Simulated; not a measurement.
# Na3TlC: a trial structure relaxed

Where does this trial cell of Na3TlC go when cell and atoms are let free?

Method: DFT PBE, scalar-relativistic, plane waves, PAW.

### Step 1. The starting structure

It takes space group P6/mmm (No. 191, hexagonal). The conventional cell has a = 6.203 Å, b = 6.203 Å, c = 6.186 Å, α = 90.00°, β = 90.00°, γ = 120.00°. Around Na (site symmetry 2mm) lie 2 C at 2.40 Å. Tl (site symmetry 6/mmm) has 2 Tl at 3.09 Å and 12 Na at 3.49 Å in its first shell of neighbours. Tl (site symmetry 6/mmm) is surrounded by 2 Tl at 3.09 Å and 12 Na at 3.44 Å. Around C (site symmetry -6m2) lie 6 Na at 2.40 Å.

As a file:

```
Na Tl C
1.0
     6.20308    0.00000    0.00000
    -3.10154    5.37203    0.00000
     0.00000    0.00000    6.18609
Na Tl C
6 2 2
Direct
  0.50000 0.50000 0.75802
  0.00000 0.50000 0.75802
  0.50000 0.00000 0.75802
  0.00000 0.50000 0.24198
  0.50000 0.50000 0.24198
  0.50000 0.00000 0.24198
  0.00000 0.00000 0.50000
  0.00000 0.00000 0.00000
  0.66667 0.33333 0.50000
  0.33333 0.66667 0.50000
```

Recipe of the guess: species swapped into a database cell of NaBPt3 (P6/mmm, No. 191), with Tl on the Na sites, C on the B sites and Na on the Pt sites. Lengths come from tabulated atomic sizes and are only a guess.

### Step 2. A first look at the guess

input.yaml reads:

```yaml
crystal:
  lattice:
    - [6.20308468, 0.0, 0.0]
    - [-3.10154234, 5.37202891, 0.0]
    - [0.0, 0.0, 6.1860947]
  atoms:
    - { symbol: Na, position: [0.5, 0.5, 0.75802106] }
    - { symbol: Na, position: [0.0, 0.5, 0.75802106] }
    - { symbol: Na, position: [0.5, 0.0, 0.75802106] }
    - { symbol: Na, position: [0.0, 0.5, 0.24197894] }
    - { symbol: Na, position: [0.5, 0.5, 0.24197894] }
    - { symbol: Na, position: [0.5, 0.0, 0.24197894] }
    - { symbol: Tl, position: [0.0, 0.0, 0.5] }
    - { symbol: Tl, position: [0.0, 0.0, 0.0] }
    - { symbol: C, position: [0.66666667, 0.33333333, 0.5] }
    - { symbol: C, position: [0.33333333, 0.66666667, 0.5] }
basis:
  ecutwfc: 420
kpoints:
  mp_grid: { grid: [3, 3, 4] }
hamiltonian:
  xc: pbe
scf:
  occupations: { method: gaussian, width: 0.1 }
  lower_state_search: "off"
output:
  forces: true
  stress: true
  eigenvalues: true
```

Command:

```
$ dft run input.yaml --threads 1 --pin off --max-ram 2560MiB --backend cpu --events-out ev --progress --plain --runs-dir out
```

Log, shortened:

```text
[...]
SCF converged after 9 iterations
Free energy (F): -32299.803719 eV
[...]
E sigma→0 (E₀):  -32299.786128 eV
Entropy (-TS):   -0.035182 eV (-3.518 meV/atom)
Fermi energy:    5.808614 eV
[...]
--- Forces (eV/Å), atoms counted from 1 ---
  atom   1  Na     0.00000000    -0.00000000     0.07982579
  atom   2  Na    -0.00000000     0.00000000     0.07982579
  atom   3  Na     0.00000000     0.00000000     0.07982579
  atom   4  Na     0.00000000     0.00000000    -0.07982579
  atom   5  Na    -0.00000000     0.00000000    -0.07982579
  atom   6  Na     0.00000000    -0.00000000    -0.07982579
  atom   7  Tl    -0.00000000     0.00000000     0.00000000
  atom   8  Tl    -0.00000000    -0.00000000     0.00000000
[...]
--- Stress (GPa, compression-positive) ---
        4.014334       0.000000       0.000000
       -0.000000       4.014334      -0.000000
        0.000000      -0.000000       6.640414
  P = ⅓ Tr σ = 4.8897 GPa (48.897 kbar)
--- Band table (eV; the first three rows and the last of 9) ---
[...]
```

Run time: 4.4 s. Hardware: 1 thread of AMD EPYC 7R13 (Zen 3), shared host; peak memory 0.49 GiB.

From the probe: pressure 4.9 GPa, largest force 0.08 eV/Å, gap on this mesh none (metal). A guess like this is first relaxed loosely on the coarse mesh.

[end of part 1 of 4]
